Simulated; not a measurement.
# ScMo3: what a guessed cell relaxes into, part 2 of 3

Aim: relax a trial structure of ScMo3 and see where it ends.

DFT PBE, scalar-relativistic, plane waves, PAW.

## (5) Final relaxation

The end of the coarse run is made exact in the group found at a tolerance of 0.06 Å and reduced to its primitive cell.

input.yaml

```yaml
crystal:
  lattice:
    - [3.1012134505, 0.0, 0.0]
    - [-1.5506067253, 2.6857296307, 0.0]
    - [0.0, 0.0, 8.5405476009]
  atoms:
    - { symbol: Sc, position: [0.0, 0.0, 0.0] }
    - { symbol: Mo, position: [0.0, 0.0, 0.5] }
    - { symbol: Mo, position: [0.3333333333, 0.6666666667, 0.2746843532] }
    - { symbol: Mo, position: [0.3333333333, 0.6666666667, 0.7253156468] }
basis:
  ecutwfc: 420
kpoints:
  mp_grid: { grid: [18, 18, 6] }
hamiltonian:
  xc: pbe
scf:
  occupations: { method: gaussian, width: 0.1 }
output:
  forces: true
  stress: true
  eigenvalues: true
  write_density: true
  write_potential: true
  elf: true
  volumetric_format: npy
relax:
  adjacent_minimum: "off"
  f_tol: 0.01
  max_steps: 80
  cell: { stress_tol: 0.05 }
```

Started as:

```sh
$ dft run input.yaml --threads 1 --pin off --max-ram 2560MiB --backend cpu --events-out ev --progress --plain --runs-dir out
```

Log:

```text
Warning: RAYON_NUM_THREADS=1 ignored (pool sized by the plan → 1); use --threads N
Engine: dft, x86_64-unknown-linux-gnu
Pseudopotentials: kind: paw
Pseudopotential: Sc, paw, valence charge 11, recommended cutoff 420 eV (normal), Sc.paw
Pseudopotential: Mo, paw, valence charge 14, recommended cutoff 420 eV (normal), Mo.paw
Functional definition: PBE
  parameter kappa = 0.804
  parameter beta = 0.06672455060314922
  exchange = pbe_x(kappa = kappa, mu = beta*pi^2/3)
  correlation = pbe_c(beta = beta)
Crystal: 4 atoms, lattice volume = 71.134 Å³
Basis set: ecut = 420 eV, 1385 PW (Γ), exchange–correlation on 48×48×120 points (8 copies of the dense FFT grid, shifted against one another)
Bands: 32, of which v1, the nominal top of the filled ones, is band 27 counted from 1 (26 counted from 0)
Symmetry: 12 space group operations
Space group: P-6m2 (ITA 187), of the structure as read, at distance tolerance 4.1e-5 Å
k-points: 148 of 1944 (time reversal used)
Non-local potential: Sc, projectors of the file, l = 0: 3, l = 1: 2, l = 2: 3, l = 3: 1
Non-local potential: Mo, projectors of the file, l = 0: 3, l = 1: 2, l = 2: 2, l = 3: 1
PAW form: soft (Blöchl's): semilocal exchange-correlation on the pseudo side does not see the compensation charge
PAW one-centre angular grid: Sc, 590 points (default); XC on 64 Gauss nodes
PAW one-centre angular grid: Mo, 590 points (default); XC on 64 Gauss nodes
Initial density: superposition of atomic densities (neutral atoms: chi_scale 0, normalization atom), corrected by the library's trained network
Initial wavefunctions: pseudopotential atomic-orbital guess
Functional: x = pbe(κ = 0.804, μ = 0.2195149727645171), c = pbe(β = 0.06672455060314922)
SCF iter   1: F=—  HF=-17002.147381 eV  |F-HF|=—  |Δ(HF+E_count)|=         —  Δρ=9.32e-3  dr2=5.43e-2  ethr=1.77e-3  ⟨swp⟩=4.0  Hψ=15987  notcnv=0
preconditioner: auto → Kerker (q_TF=auto, 2.598 Å⁻¹)  [metal: Δε(μ)=0.001 eV  Ē_g=3.435 eV  σ=0.100 eV  W_gap=0.01  n_scr=24 (ndim 8)  ℏωp=20.2 eV  f_vac=0.000  D(μ)=4.12/eV (n_scr^D=50)]
SCF iter   2: F=—  HF=-17002.139668 eV  |F-HF|=—  |Δ(HF+E_count)|=   7.71e-3  Δρ=5.19e-3  dr2=1.86e-2  ethr=1.02e-4  ⟨swp⟩=1.1  Hψ=5937  notcnv=0  defer=1
SCF iter   3: F=—  HF=-17002.135521 eV  |F-HF|=—  |Δ(HF+E_count)|=   4.15e-3  Δρ=8.52e-4  dr2=6.62e-4  ethr=3.51e-5  ⟨swp⟩=2.0  Hψ=6155  notcnv=0  defer=1
SCF iter   4: F=—  HF=-17002.135444 eV  |F-HF|=—  |Δ(HF+E_count)|=   7.78e-5  Δρ=1.51e-4  dr2=1.51e-5  ethr=1.25e-6  ⟨swp⟩=2.7  Hψ=6347  notcnv=0  defer=1
SCF iter   5: F=—  HF=-17002.135413 eV  |F-HF|=—  |Δ(HF+E_count)|=   3.05e-5  Δρ=4.12e-5  dr2=1.87e-6  ethr=2.86e-8  ⟨swp⟩=2.2  Hψ=6794  notcnv=0  defer=1
SCF iter   6: F=—  HF=-17002.135413 eV  |F-HF|=—  |Δ(HF+E_count)|=   1.78e-8  Δρ=8.78e-6  dr2=1.03e-7  ethr=3.53e-9  ⟨swp⟩=1.5  Hψ=4791  notcnv=0  defer=1
SCF iter   7: F=-17002.135413 eV  HF=-17002.135413 eV  |F-HF|=1.62e-9  |Δ(HF+E_count)|=   1.94e-9  Δρ=2.20e-6  dr2=4.47e-9  ethr=1.89e-10  ⟨swp⟩=8.6  Hψ=25260  notcnv=0
SCF 1 converged in 7 iterations: F = -17002.135413 eV  dr2 = 4.47e-9
relax step   1: F+E_penalty+E_count = -17002.13541305 eV  Δ(F+E_penalty+E_count) = +0.000e0 eV  max|allowed force component| = 8.663e-2 eV/Å  Δτ_max = 0.0000 Å  P = -0.017 GPa  Ω = 71.134 Å³  (7 SCF iters, dr2 threshold 1.00e-7 eV, accepted)
Crystal: 4 atoms, lattice volume = 70.565 Å³
Initial density: handed on by an earlier stage of this run
Initial wavefunctions: those handed on with the density
iter 1 solved again at ethr=1.41e-4 eV; its pass at ethr=3.10e-3 eV (dr2=7.49e-2 eV) is discarded
SCF iter   1: F=—  HF=-17002.142353 eV  |F-HF|=—  |Δ(HF+E_count)|=         —  Δρ=3.98e-3  dr2=7.30e-2  ethr=1.41e-4  ⟨swp⟩=1.0  Hψ=23780  notcnv=0
preconditioner: auto → Kerker (q_TF=auto, 2.601 Å⁻¹)  [metal: Δε(μ)=0.007 eV  Ē_g=3.425 eV  σ=0.100 eV  W_gap=0.04  n_scr=24 (ndim 8)  ℏωp=20.3 eV  f_vac=0.000  D(μ)=4.47/eV (n_scr^D=50)]
SCF iter   2: F=—  HF=-17002.139320 eV  |F-HF|=—  |Δ(HF+E_count)|=   3.03e-3  Δρ=1.87e-3  dr2=1.60e-2  ethr=1.38e-4  ⟨swp⟩=1.0  Hψ=4736  notcnv=0
SCF iter   3: F=—  HF=-17002.138376 eV  |F-HF|=—  |Δ(HF+E_count)|=   9.44e-4  Δρ=3.28e-4  dr2=2.09e-4  ethr=3.01e-5  ⟨swp⟩=1.4  Hψ=4800  notcnv=0
SCF iter   4: F=—  HF=-17002.138319 eV  |F-HF|=—  |Δ(HF+E_count)|=   5.72e-5  Δρ=6.51e-5  dr2=3.62e-6  ethr=3.95e-7  ⟨swp⟩=1.5  Hψ=4873  notcnv=0
iter 5 did not close the SCF: its close was put off for the readings that it lacked (scf_convergence_deferred on its scf_iter line)
SCF iter   5: F=-17002.138318 eV  HF=-17002.138318 eV  |F-HF|=6.96e-8  |Δ(HF+E_count)|=   5.83e-7  Δρ=1.38e-5  dr2=1.64e-7  ethr=6.84e-9  ⟨swp⟩=2.1  Hψ=5884  notcnv=0
SCF iter   6: F=-17002.138318 eV  HF=-17002.138318 eV  |F-HF|=1.07e-8  |Δ(HF+E_count)|=   2.78e-8  Δρ=4.10e-6  dr2=1.73e-8  ethr=3.09e-10  ⟨swp⟩=6.5  Hψ=30493  notcnv=0
the search or the solves at the SCF's close seem to have found levels that the self-consistency loop had missed (the run counts 5). By its estimate they hold under 1e-12 electrons; where the run keeps them, the occupations were computed again with them
SCF 2 converged in 6 iterations: F = -17002.138318 eV  dr2 = 1.73e-8
relax step   2: F+E_penalty+E_count = -17002.13831845 eV  Δ(F+E_penalty+E_count) = -2.905e-3 eV  max|allowed force component| = 1.808e-2 eV/Å  Δτ_max = 0.0123 Å  P = +0.562 GPa  Ω = 70.565 Å³  energy of the carried Pulay correction = +1.372e-4 eV  (6 SCF iters, dr2 threshold 4.00e-7 eV, accepted)
Crystal: 4 atoms, lattice volume = 71.080 Å³
Basis set: ecut = 420 eV, 1397 PW (Γ), exchange–correlation on 48×48×120 points (8 copies of the dense FFT grid, shifted against one another)
iter 1 solved again at ethr=2.14e-5 eV; its pass at ethr=3.10e-3 eV (dr2=1.14e-2 eV) is discarded
SCF iter   1: F=—  HF=-17002.137439 eV  |F-HF|=—  |Δ(HF+E_count)|=         —  Δρ=1.64e-3  dr2=1.18e-2  ethr=2.14e-5  ⟨swp⟩=2.3  Hψ=23276  notcnv=0
preconditioner: auto → Kerker (q_TF=auto, 2.598 Å⁻¹)  [metal: Δε(μ)=0.005 eV  Ē_g=3.405 eV  σ=0.100 eV  W_gap=0.03  n_scr=24 (ndim 8)  ℏωp=20.2 eV  f_vac=0.000  D(μ)=4.82/eV (n_scr^D=50)]
SCF iter   2: F=—  HF=-17002.136910 eV  |F-HF|=—  |Δ(HF+E_count)|=   5.30e-4  Δρ=7.65e-4  dr2=2.12e-3  ethr=2.14e-5  ⟨swp⟩=1.0  Hψ=4736  notcnv=0
SCF iter   3: F=—  HF=-17002.136766 eV  |F-HF|=—  |Δ(HF+E_count)|=   1.43e-4  Δρ=1.60e-4  dr2=4.74e-5  ethr=4.00e-6  ⟨swp⟩=1.1  Hψ=4745  notcnv=0
SCF iter   4: F=—  HF=-17002.136738 eV  |F-HF|=—  |Δ(HF+E_count)|=   2.85e-5  Δρ=3.69e-5  dr2=1.41e-6  ethr=8.95e-8  ⟨swp⟩=1.2  Hψ=4807  notcnv=0
iter 5 did not close the SCF: its close was put off for the readings that it lacked (scf_convergence_deferred on its scf_iter line)
SCF iter   5: F=-17002.136737 eV  HF=-17002.136737 eV  |F-HF|=1.14e-7  |Δ(HF+E_count)|=   2.15e-7  Δρ=1.31e-5  dr2=1.67e-7  ethr=2.67e-9  ⟨swp⟩=2.0  Hψ=6302  notcnv=0
SCF iter   6: F=-17002.136737 eV  HF=-17002.136737 eV  |F-HF|=1.34e-8  |Δ(HF+E_count)|=   2.96e-8  Δρ=3.06e-6  dr2=1.62e-8  ethr=3.16e-10  ⟨swp⟩=5.8  Hψ=29673  notcnv=0
the search or the solves at the SCF's close seem to have found levels that the self-consistency loop had missed (the run counts 1). By its estimate they hold under 1e-12 electrons; where the run keeps them, the occupations were computed again with them
SCF 3 converged in 6 iterations: F = -17002.136737 eV  dr2 = 1.62e-8
relax step   3: F+E_penalty+E_count = -17002.13673743 eV  Δ(F+E_penalty+E_count) = +1.581e-3 eV  max|allowed force component| = 1.256e-1 eV/Å  Δτ_max = 0.0077 Å  P = -1.040 GPa  Ω = 71.080 Å³  energy of the carried Pulay correction = +1.298e-5 eV  (6 SCF iters, dr2 threshold 4.00e-7 eV, rejected (line search))
Crystal: 4 atoms, lattice volume = 70.752 Å³
iter 1 solved again at ethr=5.96e-6 eV; its pass at ethr=3.10e-3 eV (dr2=3.16e-3 eV) is discarded
SCF iter   1: F=—  HF=-17002.139109 eV  |F-HF|=—  |Δ(HF+E_count)|=         —  Δρ=1.18e-3  dr2=3.22e-3  ethr=5.96e-6  ⟨swp⟩=2.4  Hψ=23243  notcnv=0
preconditioner: auto → Kerker (q_TF=auto, 2.600 Å⁻¹)  [metal: Δε(μ)=0.004 eV  Ē_g=3.423 eV  σ=0.100 eV  W_gap=0.02  n_scr=24 (ndim 8)  ℏωp=20.2 eV  f_vac=0.000  D(μ)=4.66/eV (n_scr^D=50)]
SCF iter   2: F=—  HF=-17002.138901 eV  |F-HF|=—  |Δ(HF+E_count)|=   2.07e-4  Δρ=5.92e-4  dr2=5.81e-4  ethr=5.96e-6  ⟨swp⟩=1.0  Hψ=4736  notcnv=0
SCF iter   3: F=—  HF=-17002.138845 eV  |F-HF|=—  |Δ(HF+E_count)|=   5.65e-5  Δρ=1.21e-4  dr2=1.06e-5  ethr=1.10e-6  ⟨swp⟩=1.2  Hψ=4817  notcnv=0
SCF iter   4: F=—  HF=-17002.138814 eV  |F-HF|=—  |Δ(HF+E_count)|=   3.06e-5  Δρ=2.39e-5  dr2=4.92e-7  ethr=1.99e-8  ⟨swp⟩=2.0  Hψ=5855  notcnv=0
SCF iter   5: F=—  HF=-17002.138818 eV  |F-HF|=—  |Δ(HF+E_count)|=   3.37e-6  Δρ=6.87e-6  dr2=3.62e-8  ethr=9.29e-10  ⟨swp⟩=2.0  Hψ=6286  notcnv=0
SCF iter   6: F=—  HF=-17002.138818 eV  |F-HF|=—  |Δ(HF+E_count)|=   7.75e-9  Δρ=1.51e-6  dr2=3.69e-9  ethr=6.84e-11  ⟨swp⟩=2.0  Hψ=7572  notcnv=0
SCF iter   7: F=—  HF=-17002.138818 eV  |F-HF|=—  |Δ(HF+E_count)|=  2.29e-10  Δρ=3.27e-7  dr2=2.43e-10  ethr=6.97e-12  ⟨swp⟩=1.2  Hψ=4772  notcnv=0
SCF iter   8: F=-17002.138818 eV  HF=-17002.138818 eV  |F-HF|=7.28e-12  |Δ(HF+E_count)|=  2.18e-11  Δρ=6.57e-8  dr2=8.85e-12  ethr=1.00e-12  ⟨swp⟩=5.3  Hψ=19226  notcnv=0
SCF 4 converged in 8 iterations: F = -17002.138818 eV  dr2 = 8.85e-12
relax step   4: F+E_penalty+E_count = -17002.13881764 eV  Δ(F+E_penalty+E_count) = -4.992e-4 eV  max|allowed force component| = 7.043e-3 eV/Å  Δτ_max = 0.0003 Å  P = +0.050 GPa  Ω = 70.752 Å³  energy of the carried Pulay correction = +9.196e-5 eV  (8 SCF iters, accepted)
Crystal: 4 atoms, lattice volume = 70.769 Å³
iter 1 solved again at ethr=1.69e-7 eV; its pass at ethr=3.10e-3 eV (dr2=8.94e-5 eV) is discarded
SCF iter   1: F=—  HF=-17002.138902 eV  |F-HF|=—  |Δ(HF+E_count)|=         —  Δρ=2.33e-4  dr2=8.58e-5  ethr=1.69e-7  ⟨swp⟩=2.1  Hψ=23158  notcnv=0
preconditioner: auto → Kerker (q_TF=auto, 2.600 Å⁻¹)  [metal: Δε(μ)=0.015 eV  Ē_g=3.423 eV  σ=0.100 eV  W_gap=0.09  n_scr=24 (ndim 8)  ℏωp=20.2 eV  f_vac=0.000  D(μ)=4.74/eV (n_scr^D=50)]
SCF iter   2: F=—  HF=-17002.138871 eV  |F-HF|=—  |Δ(HF+E_count)|=   3.10e-5  Δρ=1.15e-4  dr2=1.60e-5  ethr=1.62e-7  ⟨swp⟩=1.4  Hψ=4798  notcnv=0
SCF iter   3: F=—  HF=-17002.138871 eV  |F-HF|=—  |Δ(HF+E_count)|=   2.57e-7  Δρ=2.52e-5  dr2=9.53e-7  ethr=3.02e-8  ⟨swp⟩=1.4  Hψ=4822  notcnv=0
iter 4 did not close the SCF: its close was put off for the readings that it lacked (scf_convergence_deferred on its scf_iter line)
SCF iter   4: F=-17002.138871 eV  HF=-17002.138871 eV  |F-HF|=1.46e-8  |Δ(HF+E_count)|=   9.16e-8  Δρ=5.59e-6  dr2=2.76e-8  ethr=1.80e-9  ⟨swp⟩=1.6  Hψ=4982  notcnv=0
iter 5 did not close the SCF: its close was put off for the readings that it lacked (scf_convergence_deferred on its scf_iter line)
SCF iter   5: F=-17002.138871 eV  HF=-17002.138871 eV  |F-HF|=1.52e-9  |Δ(HF+E_count)|=   6.36e-9  Δρ=1.73e-6  dr2=2.34e-9  ethr=5.21e-11  ⟨swp⟩=2.0  Hψ=6310  notcnv=0
SCF iter   6: F=-17002.138871 eV  HF=-17002.138871 eV  |F-HF|=1.46e-11  |Δ(HF+E_count)|=  3.06e-10  Δρ=2.76e-7  dr2=4.78e-11  ethr=4.41e-12  ⟨swp⟩=4.4  Hψ=24043  notcnv=0
SCF 5 converged in 6 iterations: F = -17002.138871 eV  dr2 = 4.78e-11
relax step   5: F+E_penalty+E_count = -17002.13887068 eV  Δ(F+E_penalty+E_count) = -5.304e-5 eV  max|allowed force component| = 4.650e-3 eV/Å  Δτ_max = 0.0003 Å  P = -0.016 GPa  Ω = 70.769 Å³  energy of the carried Pulay correction = +8.800e-5 eV  (6 SCF iters, dr2 threshold 6.44e-8 eV, accepted)
Initial wavefunctions: pseudopotential atomic-orbital guess (no wavefunctions were taken with the density)
iter 1 solved again at ethr=3.62e-7 eV; its pass at ethr=3.10e-3 eV (dr2=1.92e-4 eV) is discarded
SCF iter   1: F=—  HF=-17002.138792 eV  |F-HF|=—  |Δ(HF+E_count)|=         —  Δρ=5.45e-5  dr2=9.68e-8  ethr=3.62e-7  ⟨swp⟩=3.0  Hψ=27579  notcnv=0
eigensolver tolerance schedule: the retry pair's looser diagonalisation over-reported the residual by 1979.68 of it (diagonalisation noise at 0.30 of the residual, at the tolerance the schedule requests for it); recorded, not acted on — ethr = c·dr2/N_el stays at c = 1.0e-1
preconditioner: auto → Kerker (q_TF=auto, 2.600 Å⁻¹)  [metal: Δε(μ)=0.015 eV  Ē_g=3.423 eV  σ=0.100 eV  W_gap=0.08  n_scr=24 (ndim 8)  ℏωp=20.2 eV  f_vac=0.000  D(μ)=4.74/eV (n_scr^D=50)]
SCF iter   2: F=—  HF=-17002.138768 eV  |F-HF|=—  |Δ(HF+E_count)|=   2.39e-5  Δρ=2.77e-5  dr2=2.52e-8  ethr=1.83e-10  ⟨swp⟩=2.0  Hψ=8503  notcnv=0
SCF iter   3: F=—  HF=-17002.138769 eV  |F-HF|=—  |Δ(HF+E_count)|=   1.01e-6  Δρ=1.93e-6  dr2=8.12e-10  ethr=4.75e-11  ⟨swp⟩=2.6  Hψ=8757  notcnv=0
SCF iter   4: F=—  HF=-17002.138769 eV  |F-HF|=—  |Δ(HF+E_count)|=   3.10e-9  Δρ=4.03e-7  dr2=5.71e-11  ethr=1.53e-12  ⟨swp⟩=2.2  Hψ=5839  notcnv=0
iter 5 did not close the SCF: its close was put off for the readings that it lacked (scf_convergence_deferred on its scf_iter line)
SCF iter   5: F=-17002.138769 eV  HF=-17002.138769 eV  |F-HF|=3.64e-12  |Δ(HF+E_count)|=  2.18e-11  Δρ=4.97e-8  dr2=1.75e-12  ethr=1.00e-12  ⟨swp⟩=1.0  Hψ=4736  notcnv=0
iter 6 did not close the SCF: its close was put off for the readings that it lacked (scf_convergence_deferred on its scf_iter line)
SCF iter   6: F=-17002.138769 eV  HF=-17002.138769 eV  |F-HF|=3.64e-12  |Δ(HF+E_count)|=  3.64e-12  Δρ=7.74e-9  dr2=5.39e-14  ethr=1.00e-12  ⟨swp⟩=1.0  Hψ=4736  notcnv=0
iter 7 did not close the SCF: its close was put off for the readings that it lacked (scf_convergence_deferred on its scf_iter line)
SCF iter   7: F=-17002.138769 eV  HF=-17002.138769 eV  |F-HF|=3.64e-12  |Δ(HF+E_count)|=  3.64e-12  Δρ=1.84e-9  dr2=2.77e-15  ethr=1.00e-12  ⟨swp⟩=1.0  Hψ=4736  notcnv=0
iter 8 did not close the SCF: its close was put off for the readings that it lacked (scf_convergence_deferred on its scf_iter line)
SCF iter   8: F=-17002.138769 eV  HF=-17002.138769 eV  |F-HF|=0.00e0  |Δ(HF+E_count)|=    0.00e0  Δρ=5.09e-10  dr2=3.84e-16  ethr=1.00e-12  ⟨swp⟩=1.0  Hψ=4736  notcnv=0
SCF iter   9: F=-17002.138769 eV  HF=-17002.138769 eV  |F-HF|=0.00e0  |Δ(HF+E_count)|=  3.64e-12  Δρ=1.19e-10  dr2=2.39e-17  ethr=1.00e-12  ⟨swp⟩=1.0  Hψ=10067  notcnv=0
SCF 6 converged in 9 iterations: F = -17002.138769 eV  dr2 = 2.39e-17
relax step   6: F+E_penalty+E_count = -17002.13876867 eV  Δ(F+E_penalty+E_count) = +1.020e-4 eV  max|allowed force component| = 4.656e-3 eV/Å  Δτ_max = 0.0000 Å  P = -0.016 GPa  Ω = 70.769 Å³  stress off target by 2.96e-2 GPa  SCF on the basis re-selected at this cell (its energy is not comparable with the rows above)  (9 SCF iters)
basis re-selected at this cell: Δ(F+E_penalty+E_count) = +1.020e-4 eV, ΔP = +0.000 GPa vs the last step (what re-selecting the basis moved, of the pressure what is left beyond the Pulay correction that the steps carried, after the strain that the cell walked since its last selection, with what the two solves' SCF thresholds leave and, on support functions, any second-order correction that the steps lacked; it is no measure of the basis error at this ecutwfc). This SCF's stress stands 2.96e-2 GPa from its target on what of the cell is left free (relax.cell.stress_tol is 5.00e-2 GPa) and its largest allowed force component is 4.66e-3 eV/Å (relax.f_tol is 1.00e-2 eV/Å): within both
SCF converged after 9 iterations
Free energy (F): -17002.138769 eV
Harris-Foulkes:  -17002.138769 eV  (|F-HF|=0.00e0)
Internal energy: -17002.115057 eV  (E = F + TS)
E sigma→0 (E₀):  -17002.126913 eV
Entropy (-TS):   -0.023711 eV (-5.928 meV/atom)
Fermi energy:    16.975249 eV
--- Per-component energies (eV) ---
  E_band       = -399.145850
  E_kinetic    = 1585.181035
  E_local      = -3783.724230  (includes V_loc(G=0)·N_el)
  E_nonlocal   = 515.229538
  E_hartree    = 1324.298023
  E_xc         = -653.848169
  E_vxc        = -814.917068  (∫ρ·V_xc dr)
  E_paw        = -10560.451863  (= ΣΔE_a)
  E_vpaw       = -549.511318  (= ΣTr[D̂ρ^β])
  E_aug_tail   = 0.000147  (compensation charges beyond the density's cutoff)
  E_ewald      = -5428.799538
  E_smearing   = -0.023711  (= −TS)
  E_closure    = 0.000000  (closes the sum)
  Σ components = -17002.138769   (vs F -17002.138769, Δ=0.00e0)
--- Forces (eV/Å), atoms counted from 1 ---
  atom   1  Sc    -0.00000000     0.00000000     0.00000000
  atom   2  Mo    -0.00000000     0.00000000     0.00000000
  atom   3  Mo     0.00000000    -0.00000000     0.00465558
  atom   4  Mo     0.00000000    -0.00000000    -0.00465558
  max |Σ_I F_I| component: 1.48e-16 eV/Å
--- Stress (GPa, compression-positive) ---
       -0.029602      -0.000000       0.000000
       -0.000000      -0.029602       0.000000
        0.000000       0.000000       0.010604
  P = ⅓ Tr σ = -0.0162 GPa (-0.162 kbar)
--- Band table (eV; the first three rows and the last of 148) ---
  k-point 0: bands = ["-43.9037", "-43.6029", "-43.5035", "-31.9773", "-18.4485", "-17.7961", "-17.7961", "-17.6606", "-17.4954", "-17.4954", "-17.3833", "-17.3833", "-17.1217", "-10.6391", "-10.3530", "-10.3530", "10.5877", "12.3056", "12.5915", "13.4304", "15.2330", "15.2330", "15.2594", "15.2594", "16.4696", "16.5704", "16.5704", "17.3460", "17.3460", "17.7951", "18.4004", "18.6193"]
  k-point 1: bands = ["-43.9037", "-43.6029", "-43.5034", "-31.9772", "-18.4477", "-17.7961", "-17.7961", "-17.6633", "-17.4954", "-17.4954", "-17.3833", "-17.3833", "-17.1198", "-10.6393", "-10.3530", "-10.3530", "10.6548", "12.2290", "12.4382", "13.5576", "15.2225", "15.2225", "15.2642", "15.2642", "16.5647", "16.5647", "16.6062", "17.3843", "17.3843", "17.8637", "18.3418", "18.6414"]
  k-point 2: bands = ["-43.9037", "-43.6029", "-43.5034", "-31.9772", "-18.4459", "-17.7960", "-17.7960", "-17.6687", "-17.4956", "-17.4956", "-17.3832", "-17.3832", "-17.1160", "-10.6395", "-10.3530", "-10.3530", "10.8333", "11.8759", "12.3920", "13.7020", "15.2146", "15.2146", "15.2596", "15.2596", "16.5626", "16.5626", "16.9493", "17.4423", "17.4423", "18.0177", "18.1832", "18.7583"]
  k-point 147: bands = ["-43.7452", "-43.5420", "-43.5411", "-31.8843", "-18.3531", "-18.3492", "-18.2542", "-17.8175", "-17.8133", "-17.5930", "-17.5527", "-17.3198", "-17.2342", "-10.7239", "-10.7236", "-10.5535", "13.2697", "13.9574", "14.1101", "14.1301", "14.7270", "14.9957", "15.0899", "15.3306", "15.8899", "16.3116", "16.8813", "17.4703", "18.2440", "18.4144", "19.7763", "19.9407"]
--- Relaxed structure (5 steps of the walk, 4 accepted, 1 SCFs on fresh bases) ---
  F+E_penalty+E_count = -17002.13876867 eV   max|allowed force component| = 4.656e-3 eV/Å   (the final SCF, on the basis selected at the relaxed cell)
  cell:  # Å, volume = 70.7689 Å³
    - [3.0799401538534723, 2.8669525922408443e-11, 0.0]
    - [-1.5399700769515647, 2.667306415358525, 0.0]
    - [0.0, 0.0, 8.61443957843455]
  atoms:
    - { symbol: Sc, position: [0.0, -2.7755575615628914e-17, -1.586845222271303e-21] }
    - { symbol: Mo, position: [-6.162975822039155e-33, -2.7755575615628914e-17, 0.5] }
    - { symbol: Mo, position: [0.3333333333333333, 0.6666666666666667, 0.2732423707353573] }
    - { symbol: Mo, position: [0.3333333333333333, 0.6666666666666667, 0.7267576292646427] }
```

Run time: 7.7 min. Hardware: 1 thread of Intel Xeon at 2.50GHz (Skylake/Cascade Lake), shared host; peak memory 0.56 GiB.

Step by step:

```
step  energy from step 1 (eV/cell)  largest force component (eV/Å)  pressure (GPa)  volume (Å³)
   1                        0.0000                          0.0866           -0.02        71.13
   2                       -0.0029                          0.0181            0.56        70.57
   3                       -0.0013                          0.1256           -1.04        71.08
   4                       -0.0034                          0.0070            0.05        70.75
   5                       -0.0035                          0.0046           -0.02        70.77
   6                       -0.0034                          0.0047           -0.02        70.77
```

Step 1 is the start. Step 6 repeats the geometry before it on a plane-wave basis chosen anew for that cell, so its energy need not be comparable with the rows above. Step 3 was tried and not accepted.

|  | before | after | change |
| --- | --- | --- | --- |
| a (Å) | 3.101 | 3.080 | -0.7 % |
| b (Å) | 3.101 | 3.080 | -0.7 % |
| c (Å) | 8.541 | 8.614 | +0.9 % |
| volume (Å³/atom) | 17.78 | 17.69 | -0.5 % |
| shortest distance (Å) | 2.628 | 2.642 | +0.5 % |
| space group (0.01 Å) | P-6m2 | P-6m2 | same |

Forces and stress were held to the start's 12 operations: a distortion of lower symmetry was not tested.

Density in a lattice plane of the grid's cell (edges 3.08 and 8.61 Å, at 1.000 of the third edge), which holds Sc and Mo.

Values in e/Å³, 12 rows by 6 columns:
```
1.94 0.77 0.18 0.15 0.18 0.77
0.18 0.19 0.23 0.27 0.23 0.19
0.23 0.26 0.50 0.92 0.50 0.26
0.29 0.31 0.41 0.54 0.41 0.31
2.42 1.25 0.37 0.27 0.37 1.25
6.34 4.74 0.58 0.24 0.58 4.74
2.42 1.25 0.37 0.27 0.37 1.25
0.29 0.31 0.41 0.54 0.41 0.31
0.23 0.26 0.50 0.92 0.50 0.26
0.18 0.19 0.23 0.27 0.23 0.19
1.94 0.77 0.18 0.15 0.18 0.77
7.43 4.35 0.35 0.14 0.35 4.35
```
Columns run along the first of these edges and rows up along the second, over one cell in 6 and 12 even steps from the bottom left corner. Atoms in the plane (fractional): Sc at (0.00, 1.00), Mo at (1.00, 0.50).

ELF in the same plane.

Ten even steps from ' ' (0.00) to '@' (0.73):
```
%%@@++..==..++@@
++--..--++--..--
::::--======--::
##**----------**
##++::--++--::++
##++----==----++
--====--::--====
++==--======--==
@@@@**--++--**@@
--@@##::==::##@@
@@@@**--++--**@@
++==--======--==
--====--::--====
##++----==----++
##++::--++--::++
##**----------**
::::--======--::
++--..--++--..--
%%@@++..==..++@@
  ##%%..--..%%##
```
Columns run along the first of these edges and rows up along the second, over one cell in 8 and 20 even steps from the bottom left corner. Atoms in the plane (fractional): Sc at (0.00, 1.00), Mo at (1.00, 0.50).

Both are smooth fields of the valence electrons: close to the nuclei they are not physical.

The highest ELF values outside the cores: 0.74 between the atoms, 1.7 Å from Sc.

(Part 2 of 3 ends here.)
